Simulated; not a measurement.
# BaGaSi: single points about a listed cell

A set of self-consistent runs on BaGaSi under further strains and shifts, distortions that keep the symmetry, other functionals, to map its energy surface near the listed cell.

Method: DFT PBEsol, scalar-relativistic, plane waves, PAW.

## Step 1: The system as given

The structure is hexagonal, space group P-6m2 (No. 187). The conventional cell has a = 4.238 Å, b = 4.238 Å, c = 5.182 Å, α = 90.00°, β = 90.00°, γ = 120.00°. Ba (site symmetry -6m2) has 6 Ga at 3.56 Å and 6 Si at 3.56 Å as nearest neighbours. Ga (site symmetry -6m2) is surrounded by 3 Si at 2.45 Å. Si (site symmetry -6m2) is surrounded by 3 Ga at 2.45 Å.

As a file:

```
CELL_PARAMETERS angstrom
4.23780 0.00000 0.00000
-2.11890 3.67004 0.00000
0.00000 0.00000 5.18214
ATOMIC_POSITIONS crystal
Ba 0.00000 0.00000 0.00000
Ga 0.33333 0.66667 0.50000
Si 0.66667 0.33333 0.50000
```

The structure comes from the Materials Project (structure only).

## Step 2: A distortion of lower symmetry

Against the listed cell: strain xx, yy, zz, yz, xz, xy = +0.6, +0.6, -8.4, +0.0, +0.0, +0.0 %; atoms moved by 0.06 Å root mean square, at most 0.08 Å.

The input, input.yaml:

```yaml
crystal:
  lattice:
    - [4.2643286251, 0.0, 0.0]
    - [-2.1321643125, 3.6930169194, 0.0]
    - [0.0, 0.0, 4.7481873948]
  atoms:
    - { symbol: Ba, position: [0.0, 0.0, 0.0113066474] }
    - { symbol: Ga, position: [0.33333333, 0.66666667, 0.5046035212] }
    - { symbol: Si, position: [0.66666667, 0.33333333, 0.4840898314] }
basis:
  ecutwfc: 420
kpoints:
  mp_grid: { grid: [12, 12, 8] }
hamiltonian:
  xc: pbesol
scf:
  occupations: { method: gaussian, width: 0.1 }
output:
  forces: true
  stress: true
  eigenvalues: true
```

Launch:

```
$ dft run input.yaml --threads 1 --pin off --max-ram 1331MiB --backend cpu --events-out ev --progress --plain --runs-dir out
```

What it wrote:

```text
Warning: RAYON_NUM_THREADS=1 ignored (pool sized by the plan → 1); use --threads N
Engine: dft, x86_64-unknown-linux-gnu
Pseudopotentials: kind: paw
Pseudopotential: Ba, paw, valence charge 10, recommended cutoff 420 eV (normal), Ba.paw
Pseudopotential: Ga, paw, valence charge 13, recommended cutoff 420 eV (normal), Ga.paw
Pseudopotential: Si, paw, valence charge 4, recommended cutoff 420 eV (normal), Si.paw
Functional definition: PBEsol
  exchange = pbesol_x
  correlation = pbesol_c
Crystal: 3 atoms, lattice volume = 74.776 Å³
Basis set: ecut = 420 eV, 1473 PW (Γ), exchange–correlation on 60×60×64 points (8 copies of the dense FFT grid, shifted against one another)
Bands: 18, of which v1, the nominal top of the filled ones, is band 14 counted from 1 (13 counted from 0)
Symmetry: 6 space group operations
Space group: P3m1 (ITA 156), of the structure as read, at distance tolerance 4.2e-5 Å
k-points: 131 of 1152 (time reversal used)
Non-local potential: Ba, projectors of the file, l = 0: 3, l = 1: 2, l = 2: 2, l = 3: 2
Non-local potential: Ga, projectors of the file, l = 0: 2, l = 1: 2, l = 2: 3, l = 3: 1
Non-local potential: Si, projectors of the file, l = 0: 2, l = 1: 2, l = 2: 2
PAW form: soft (Blöchl's): semilocal exchange-correlation on the pseudo side does not see the compensation charge
PAW frozen core: Ba, regenerated for the run's functional, and the local potential with it (the file was generated under x = pbe(κ = 0.804, μ = 0.2195149727645171), c = pbe(β = 0.06672455060314922))
PAW frozen core: Ga, regenerated for the run's functional, and the local potential with it (the file was generated under x = pbe(κ = 0.804, μ = 0.2195149727645171), c = pbe(β = 0.06672455060314922))
PAW frozen core: Si, regenerated for the run's functional, and the local potential with it (the file was generated under x = pbe(κ = 0.804, μ = 0.2195149727645171), c = pbe(β = 0.06672455060314922))
PAW one-centre angular grid: Ba, 194 points (default); XC on 64 Gauss nodes
PAW one-centre angular grid: Ga, 590 points (default); XC on 64 Gauss nodes
PAW one-centre angular grid: Si, 110 points (default); XC on 64 Gauss nodes
Initial density: superposition of atomic densities (neutral atoms: chi_scale 0, normalization atom), corrected by the library's trained network
Initial wavefunctions: pseudopotential atomic-orbital guess
Functional: x = pbesol(κ = 0.804, μ = 0.12345679012345678), c = pbesol(β = 0.046)
SCF iter   1: F=—  HF=-10228.749534 eV  |F-HF|=—  |Δ(HF+E_count)|=         —  Δρ=3.31e-3  dr2=2.11e-2  ethr=1.77e-3  ⟨swp⟩=7.1  Hψ=13810  notcnv=0
preconditioner: auto → Kerker (q_TF=auto, 2.302 Å⁻¹)  [metal: Δε(μ)=0.012 eV  Ē_g=13.171 eV  σ=0.100 eV  W_gap=0.07  n_scr=20 (ndim 8)  ℏωp=21.5 eV  f_vac=0.000  D(μ)=1.33/eV (n_scr^D=8)]
SCF iter   2: F=—  HF=-10228.744431 eV  |F-HF|=—  |Δ(HF+E_count)|=   5.10e-3  Δρ=2.03e-3  dr2=9.68e-3  ethr=7.81e-5  ⟨swp⟩=1.0  Hψ=3408  notcnv=0
SCF iter   3: F=—  HF=-10228.741921 eV  |F-HF|=—  |Δ(HF+E_count)|=   2.51e-3  Δρ=5.70e-4  dr2=5.58e-4  ethr=3.59e-5  ⟨swp⟩=2.0  Hψ=2889  notcnv=0
SCF iter   4: F=—  HF=-10228.741735 eV  |F-HF|=—  |Δ(HF+E_count)|=   1.86e-4  Δρ=4.14e-4  dr2=1.59e-4  ethr=2.07e-6  ⟨swp⟩=2.0  Hψ=3903  notcnv=0
SCF iter   5: F=—  HF=-10228.741692 eV  |F-HF|=—  |Δ(HF+E_count)|=   4.31e-5  Δρ=1.44e-4  dr2=4.44e-5  ethr=5.88e-7  ⟨swp⟩=2.0  Hψ=2992  notcnv=0
SCF iter   6: F=—  HF=-10228.741667 eV  |F-HF|=—  |Δ(HF+E_count)|=   2.47e-5  Δρ=4.80e-5  dr2=3.02e-6  ethr=1.64e-7  ⟨swp⟩=3.0  Hψ=4019  notcnv=0  defer=1
SCF iter   7: F=-10228.741667 eV  HF=-10228.741667 eV  |F-HF|=2.52e-8  |Δ(HF+E_count)|=   5.46e-7  Δρ=7.23e-6  dr2=8.63e-8  ethr=3.70e-10  ⟨swp⟩=5.4  Hψ=13693  notcnv=0
SCF 1 converged in 7 iterations: F = -10228.741667 eV  dr2 = 8.63e-8
SCF converged after 7 iterations
Free energy (F): -10228.741667 eV
Harris-Foulkes:  -10228.741667 eV  (|F-HF|=2.52e-8)
Internal energy: -10228.735003 eV  (E = F + TS)
E sigma→0 (E₀):  -10228.738335 eV
Entropy (-TS):   -0.006663 eV (-2.221 meV/atom)
Fermi energy:    9.163968 eV
--- Per-component energies (eV) ---
  E_band       = -65.389919
  E_kinetic    = 326.963199
  E_local      = -2449.234931  (includes V_loc(G=0)·N_el)
  E_nonlocal   = 508.040095
  E_hartree    = 1119.133813
  E_xc         = -291.755626
  E_vxc        = -242.769308  (∫ρ·V_xc dr)
  E_paw        = -7586.508421  (= ΣΔE_a)
  E_vpaw       = -446.660685  (= ΣTr[D̂ρ^β])
  E_aug_tail   = -0.000129  (compensation charges beyond the density's cutoff)
  E_ewald      = -1856.418975
  E_core_change = 1.045972  (= ΣΔE_core)
  E_smearing   = -0.006663  (= −TS)
  E_closure    = 0.000000  (closes the sum)
  Σ components = -10228.741667   (vs F -10228.741667, Δ=0.00e0)
--- Forces (eV/Å), atoms counted from 1 ---
  atom   1  Ba    -0.00000000     0.00000000    -0.35134786
  atom   2  Ga     0.00000000    -0.00000000     0.09240769
  atom   3  Si     0.00000000     0.00000000     0.25892135
  max |Σ_I F_I| component: 1.88e-5 eV/Å
--- Stress (GPa, compression-positive) ---
        0.193153       0.000000      -0.000000
        0.000000       0.193153      -0.000000
       -0.000000      -0.000000       4.735559
  P = ⅓ Tr σ = 1.7073 GPa (17.073 kbar)
--- Band table (eV; the first three rows and the last of 131) ---
  k-point 0: bands = ["-18.1267", "-5.6250", "-5.6250", "-5.6012", "-5.5498", "-5.5498", "-3.5734", "-3.1253", "-3.1253", "-0.6702", "7.8999", "7.8999", "8.0797", "9.0022", "9.2044", "12.0010", "12.0010", "13.5194"]
  k-point 1: bands = ["-18.1249", "-5.6243", "-5.6243", "-5.6013", "-5.5509", "-5.5509", "-3.6870", "-3.1216", "-3.1216", "-0.4728", "7.5044", "7.9540", "7.9540", "9.0290", "9.7707", "11.5324", "11.5324", "13.2625"]
  k-point 2: bands = ["-18.1206", "-5.6225", "-5.6225", "-5.6018", "-5.5534", "-5.5534", "-3.9211", "-3.1124", "-3.1124", "-0.0157", "6.6244", "8.0972", "8.0972", "9.1889", "10.6537", "10.9036", "10.9036", "12.4825"]
  k-point 130: bands = ["-18.0513", "-5.6256", "-5.6102", "-5.5839", "-5.5653", "-5.5523", "-3.6405", "-3.5856", "-3.5504", "1.5841", "2.2727", "6.3948", "8.2856", "9.0089", "12.8818", "12.9372", "13.3125", "14.3586"]
```

It took 9.7 s on 1 thread of an x86-64 CPU, shared host; peak memory 0.55 GiB.

## Step 3: A change within the space group

What differs from the listed cell: strain xx, yy, zz, yz, xz, xy = +5.4, +5.4, +3.9, +0.0, +0.0, +0.0 %.

The input, input.yaml:

```yaml
crystal:
  lattice:
    - [4.4678277809, 0.0, 0.0]
    - [-2.2339138904, 3.869252358, 0.0]
    - [0.0, 0.0, 5.3856942306]
  atoms:
    - { symbol: Ba, position: [0.0, 0.0, 0.0] }
    - { symbol: Ga, position: [0.33333333, 0.66666667, 0.5] }
    - { symbol: Si, position: [0.66666667, 0.33333333, 0.5] }
basis:
  ecutwfc: 420
kpoints:
  mp_grid: { grid: [12, 12, 8] }
hamiltonian:
  xc: pbesol
scf:
  occupations: { method: gaussian, width: 0.1 }
output:
  forces: true
  stress: true
  eigenvalues: true
```

Launch:

```
$ dft run input.yaml --threads 1 --pin off --max-ram 1331MiB --backend cpu --events-out ev --progress --plain --runs-dir out
```

What it wrote:

```text
Warning: RAYON_NUM_THREADS=1 ignored (pool sized by the plan → 1); use --threads N
[... 8 set-up lines as earlier in the session ...]
Crystal: 3 atoms, lattice volume = 93.103 Å³
Basis set: ecut = 420 eV, 1847 PW (Γ), exchange–correlation on 60×60×72 points (8 copies of the dense FFT grid, shifted against one another)
Bands: 18, of which v1, the nominal top of the filled ones, is band 14 counted from 1 (13 counted from 0)
Symmetry: 12 space group operations
Space group: P-6m2 (ITA 187), of the structure as read, at distance tolerance 4.5e-5 Å
k-points: 95 of 1152 (time reversal used)
[... 13 set-up lines as earlier in the session ...]
SCF iter   1: F=—  HF=-10228.479242 eV  |F-HF|=—  |Δ(HF+E_count)|=         —  Δρ=4.61e-3  dr2=8.42e-2  ethr=1.77e-3  ⟨swp⟩=7.1  Hψ=10236  notcnv=0
preconditioner: auto → Kerker (q_TF=auto, 2.220 Å⁻¹)  [metal: Δε(μ)=0.008 eV  Ē_g=12.663 eV  σ=0.100 eV  W_gap=0.05  n_scr=20 (ndim 8)  ℏωp=19.2 eV  f_vac=0.000  D(μ)=1.23/eV (n_scr^D=2)]
SCF iter   2: F=—  HF=-10228.464204 eV  |F-HF|=—  |Δ(HF+E_count)|=   1.50e-2  Δρ=2.93e-3  dr2=3.91e-2  ethr=3.12e-4  ⟨swp⟩=1.1  Hψ=2479  notcnv=0
SCF iter   3: F=—  HF=-10228.453945 eV  |F-HF|=—  |Δ(HF+E_count)|=   1.03e-2  Δρ=7.86e-4  dr2=1.34e-3  ethr=1.45e-4  ⟨swp⟩=2.1  Hψ=2374  notcnv=0
SCF iter   4: F=—  HF=-10228.453812 eV  |F-HF|=—  |Δ(HF+E_count)|=   1.33e-4  Δρ=5.07e-4  dr2=3.22e-4  ethr=4.95e-6  ⟨swp⟩=2.0  Hψ=2888  notcnv=0
SCF iter   5: F=—  HF=-10228.453636 eV  |F-HF|=—  |Δ(HF+E_count)|=   1.76e-4  Δρ=1.85e-4  dr2=8.15e-5  ethr=1.19e-6  ⟨swp⟩=2.0  Hψ=2187  notcnv=0
SCF iter   6: F=—  HF=-10228.453631 eV  |F-HF|=—  |Δ(HF+E_count)|=   4.87e-6  Δρ=7.47e-5  dr2=1.25e-5  ethr=3.02e-7  ⟨swp⟩=2.0  Hψ=2918  notcnv=0  defer=11
SCF iter   7: F=—  HF=-10228.453628 eV  |F-HF|=—  |Δ(HF+E_count)|=   3.23e-6  Δρ=1.75e-5  dr2=6.55e-7  ethr=4.64e-8  ⟨swp⟩=2.3  Hψ=2715  notcnv=0  defer=12
SCF iter   8: F=-10228.453628 eV  HF=-10228.453628 eV  |F-HF|=7.93e-10  |Δ(HF+E_count)|=   5.61e-8  Δρ=3.64e-6  dr2=2.61e-8  ethr=3.70e-10  ⟨swp⟩=7.1  Hψ=9243  notcnv=0
SCF 1 converged in 8 iterations: F = -10228.453628 eV  dr2 = 2.61e-8
SCF converged after 8 iterations
Free energy (F): -10228.453628 eV
Harris-Foulkes:  -10228.453628 eV  (|F-HF|=7.93e-10)
Internal energy: -10228.446669 eV  (E = F + TS)
E sigma→0 (E₀):  -10228.450148 eV
Entropy (-TS):   -0.006959 eV (-2.320 meV/atom)
Fermi energy:    7.108250 eV
--- Per-component energies (eV) ---
  E_band       = -127.161748
  E_kinetic    = 318.842400
  E_local      = -2657.771606  (includes V_loc(G=0)·N_el)
  E_nonlocal   = 507.474858
  E_hartree    = 1194.661251
  E_xc         = -287.560698
  E_vxc        = -237.220262  (∫ρ·V_xc dr)
  E_paw        = -7586.886953  (= ΣΔE_a)
  E_vpaw       = -447.811691  (= ΣTr[D̂ρ^β])
  E_aug_tail   = -0.000120  (compensation charges beyond the density's cutoff)
  E_ewald      = -1718.251774
  E_core_change = 1.045972  (= ΣΔE_core)
  E_smearing   = -0.006959  (= −TS)
  E_closure    = -0.000000  (closes the sum)
  Σ components = -10228.453628   (vs F -10228.453628, Δ=0.00e0)
--- Forces (eV/Å), atoms counted from 1 ---
  atom   1  Ba     0.00000000     0.00000000     0.00000000
  atom   2  Ga    -0.00000000    -0.00000000     0.00000000
  atom   3  Si     0.00000000     0.00000000     0.00000000
  max |Σ_I F_I| component: 8.33e-17 eV/Å
--- Stress (GPa, compression-positive) ---
       -6.825467       0.000000       0.000000
       -0.000000      -6.825467       0.000000
        0.000000       0.000000      -5.797071
  P = ⅓ Tr σ = -6.4827 GPa (-64.827 kbar)
--- Band table (eV; the first three rows and the last of 95) ---
  k-point 0: bands = ["-21.0618", "-7.7323", "-7.7323", "-7.7219", "-7.6876", "-7.6876", "-6.2991", "-6.0698", "-6.0698", "-2.2390", "5.5373", "6.0598", "6.0598", "6.1974", "6.8186", "9.7128", "9.7128", "10.4944"]
  k-point 1: bands = ["-21.0615", "-7.7320", "-7.7320", "-7.7218", "-7.6879", "-7.6879", "-6.3244", "-6.0690", "-6.0690", "-2.1666", "5.0907", "6.0916", "6.0916", "6.2364", "7.2665", "9.3813", "9.3813", "10.2633"]
  k-point 2: bands = ["-21.0609", "-7.7315", "-7.7315", "-7.7216", "-7.6887", "-7.6887", "-6.3830", "-6.0669", "-6.0669", "-1.9875", "4.4205", "6.1736", "6.1736", "6.3066", "8.0016", "8.9420", "8.9420", "9.8201"]
  k-point 94: bands = ["-21.0285", "-7.7347", "-7.7220", "-7.7036", "-7.7009", "-7.6902", "-6.3378", "-6.3254", "-6.2691", "-0.2251", "0.6109", "4.1398", "6.0783", "6.7365", "9.8187", "10.3369", "10.3727", "11.4237"]
```

It took 9.2 s on 1 thread of an x86-64 CPU, shared host; peak memory 0.5 GiB.

## Step 4: Another functional, on a distorted cell: PBE

What differs from the listed cell: strain xx, yy, zz, yz, xz, xy = +3.7, +3.7, +3.7, +0.0, +0.0, +0.0 %.

Edit input.yaml of step 3 so:

```diff
@@ -2,5 +2,5 @@
   lattice:
-    - [4.4678277809, 0.0, 0.0]
-    - [-2.2339138904, 3.869252358, 0.0]
-    - [0.0, 0.0, 5.3856942306]
+    - [4.394725731, 0.0, 0.0]
+    - [-2.1973628654, 3.8059441257, 0.0]
+    - [0.0, 0.0, 5.3740344161]
   atoms:
@@ -14,3 +14,3 @@
 hamiltonian:
-  xc: pbesol
+  xc: pbe
 scf:
```

Launch:

```
$ dft run input.yaml --threads 1 --pin off --max-ram 1331MiB --backend cpu --events-out ev --progress --plain --runs-dir out
```

What it wrote:

```text
Warning: RAYON_NUM_THREADS=1 ignored (pool sized by the plan → 1); use --threads N
[... 5 set-up lines as earlier in the session ...]
Functional definition: PBE
  parameter kappa = 0.804
  parameter beta = 0.06672455060314922
  exchange = pbe_x(kappa = kappa, mu = beta*pi^2/3)
  correlation = pbe_c(beta = beta)
Crystal: 3 atoms, lattice volume = 89.887 Å³
Basis set: ecut = 420 eV, 1751 PW (Γ), exchange–correlation on 60×60×72 points (8 copies of the dense FFT grid, shifted against one another)
Bands: 18, of which v1, the nominal top of the filled ones, is band 14 counted from 1 (13 counted from 0)
[... 2 set-up lines as earlier in the session ...]
k-points: 95 of 1152 (time reversal used)
[... 9 set-up lines as earlier in the session ...]
Functional: x = pbe(κ = 0.804, μ = 0.2195149727645171), c = pbe(β = 0.06672455060314922)
SCF iter   1: F=—  HF=-10369.660475 eV  |F-HF|=—  |Δ(HF+E_count)|=         —  Δρ=2.79e-3  dr2=3.25e-2  ethr=1.77e-3  ⟨swp⟩=7.3  Hψ=10300  notcnv=0
preconditioner: auto → Kerker (q_TF=auto, 2.233 Å⁻¹)  [metal: Δε(μ)=0.056 eV  Ē_g=12.799 eV  σ=0.100 eV  W_gap=0.30  n_scr=20 (ndim 8)  ℏωp=19.6 eV  f_vac=0.000  D(μ)=1.22/eV (n_scr^D=2)]
SCF iter   2: F=—  HF=-10369.655094 eV  |F-HF|=—  |Δ(HF+E_count)|=   5.38e-3  Δρ=1.96e-3  dr2=1.77e-2  ethr=1.20e-4  ⟨swp⟩=1.0  Hψ=2471  notcnv=0
SCF iter   3: F=—  HF=-10369.651122 eV  |F-HF|=—  |Δ(HF+E_count)|=   3.97e-3  Δρ=1.09e-3  dr2=1.00e-3  ethr=6.55e-5  ⟨swp⟩=2.2  Hψ=2747  notcnv=0
SCF iter   4: F=—  HF=-10369.650364 eV  |F-HF|=—  |Δ(HF+E_count)|=   7.58e-4  Δρ=4.35e-4  dr2=3.25e-4  ethr=3.71e-6  ⟨swp⟩=2.0  Hψ=2874  notcnv=0
SCF iter   5: F=—  HF=-10369.650344 eV  |F-HF|=—  |Δ(HF+E_count)|=   2.09e-5  Δρ=1.99e-4  dr2=1.18e-4  ethr=1.20e-6  ⟨swp⟩=2.0  Hψ=2068  notcnv=0
SCF iter   6: F=—  HF=-10369.650313 eV  |F-HF|=—  |Δ(HF+E_count)|=   3.06e-5  Δρ=4.66e-5  dr2=4.08e-6  ethr=4.35e-7  ⟨swp⟩=2.0  Hψ=2891  notcnv=0
SCF iter   7: F=—  HF=-10369.650320 eV  |F-HF|=—  |Δ(HF+E_count)|=   6.79e-6  Δρ=1.23e-5  dr2=2.95e-7  ethr=1.51e-8  ⟨swp⟩=2.5  Hψ=2537  notcnv=0  defer=7
SCF iter   8: F=-10369.650320 eV  HF=-10369.650320 eV  |F-HF|=7.96e-9  |Δ(HF+E_count)|=   1.23e-7  Δρ=3.30e-6  dr2=1.39e-8  ethr=3.70e-10  ⟨swp⟩=6.3  Hψ=8834  notcnv=0
SCF 1 converged in 8 iterations: F = -10369.650320 eV  dr2 = 1.39e-8
SCF converged after 8 iterations
Free energy (F): -10369.650320 eV
Harris-Foulkes:  -10369.650320 eV  (|F-HF|=7.96e-9)
Internal energy: -10369.644159 eV  (E = F + TS)
E sigma→0 (E₀):  -10369.647239 eV
Entropy (-TS):   -0.006161 eV (-2.054 meV/atom)
Fermi energy:    7.588209 eV
--- Per-component energies (eV) ---
  E_band       = -114.992254
  E_kinetic    = 320.378451
  E_local      = -2628.091568  (includes V_loc(G=0)·N_el)
  E_nonlocal   = 505.089077
  E_hartree    = 1186.320193
  E_xc         = -290.879061
  E_vxc        = -238.393507  (∫ρ·V_xc dr)
  E_paw        = -7725.498294  (= ΣΔE_a)
  E_vpaw       = -446.613602  (= ΣTr[D̂ρ^β])
  E_aug_tail   = -0.000094  (compensation charges beyond the density's cutoff)
  E_ewald      = -1736.962863
  E_smearing   = -0.006161  (= −TS)
  E_closure    = 0.000000  (closes the sum)
  Σ components = -10369.650320   (vs F -10369.650320, Δ=0.00e0)
--- Forces (eV/Å), atoms counted from 1 ---
  atom   1  Ba     0.00000000     0.00000000     0.00000000
  atom   2  Ga     0.00000000    -0.00000000     0.00000000
  atom   3  Si    -0.00000000     0.00000000     0.00000000
  max |Σ_I F_I| component: 9.25e-18 eV/Å
--- Stress (GPa, compression-positive) ---
       -3.744955       0.000000       0.000000
        0.000000      -3.744955       0.000000
        0.000000       0.000000      -3.897675
  P = ⅓ Tr σ = -3.7959 GPa (-37.959 kbar)
--- Band table (eV; the first three rows and the last of 95) ---
  k-point 0: bands = ["-20.5764", "-7.2620", "-7.2620", "-7.2549", "-7.2137", "-7.2137", "-5.8483", "-5.5891", "-5.5891", "-1.9436", "5.9225", "6.5413", "6.5413", "6.9645", "7.2794", "10.2827", "10.2827", "11.0002"]
  k-point 1: bands = ["-20.5761", "-7.2618", "-7.2618", "-7.2548", "-7.2141", "-7.2141", "-5.8768", "-5.5883", "-5.5883", "-1.8656", "5.4918", "6.5727", "6.5727", "7.0089", "7.7043", "9.9499", "9.9499", "10.7707"]
  k-point 2: bands = ["-20.5754", "-7.2612", "-7.2612", "-7.2546", "-7.2149", "-7.2149", "-5.9427", "-5.5862", "-5.5862", "-1.6731", "4.8255", "6.6537", "6.6537", "7.0858", "8.4248", "9.5082", "9.5082", "10.3303"]
  k-point 94: bands = ["-20.5357", "-7.2652", "-7.2498", "-7.2330", "-7.2295", "-7.2168", "-5.8977", "-5.8829", "-5.8048", "0.1549", "0.9941", "4.5246", "6.5454", "7.2271", "10.3757", "10.9798", "11.0234", "11.9204"]
```

Run time: 9.5 s. Hardware: 1 thread of an x86-64 CPU, shared host; peak memory 0.48 GiB.

## Step 5: Summary of results

```
step                                          case  energy (meV/atom)  pressure (GPa)  largest force (eV/Å)  gap on the mesh (eV)
   2                a distortion of lower symmetry               +0.0             1.7                  0.35                  0.00
   3               a change within the space group              +96.1            -6.5                  0.00                  0.00
   4  another functional, on a distorted cell: PBE                n/a            -3.8                  0.00                  0.00
```

Energies are counted from step 2, with the smearing taken to zero. Other atoms or functionals have another zero of energy (n/a). A gap of 0.00 means none on the mesh at this level.

Among the distorted cells of the listed formula and level the largest force, 0.35 eV/Å, acts on Ba1 in step 2. The distorted cells of the listed formula and level show no gap on the mesh.
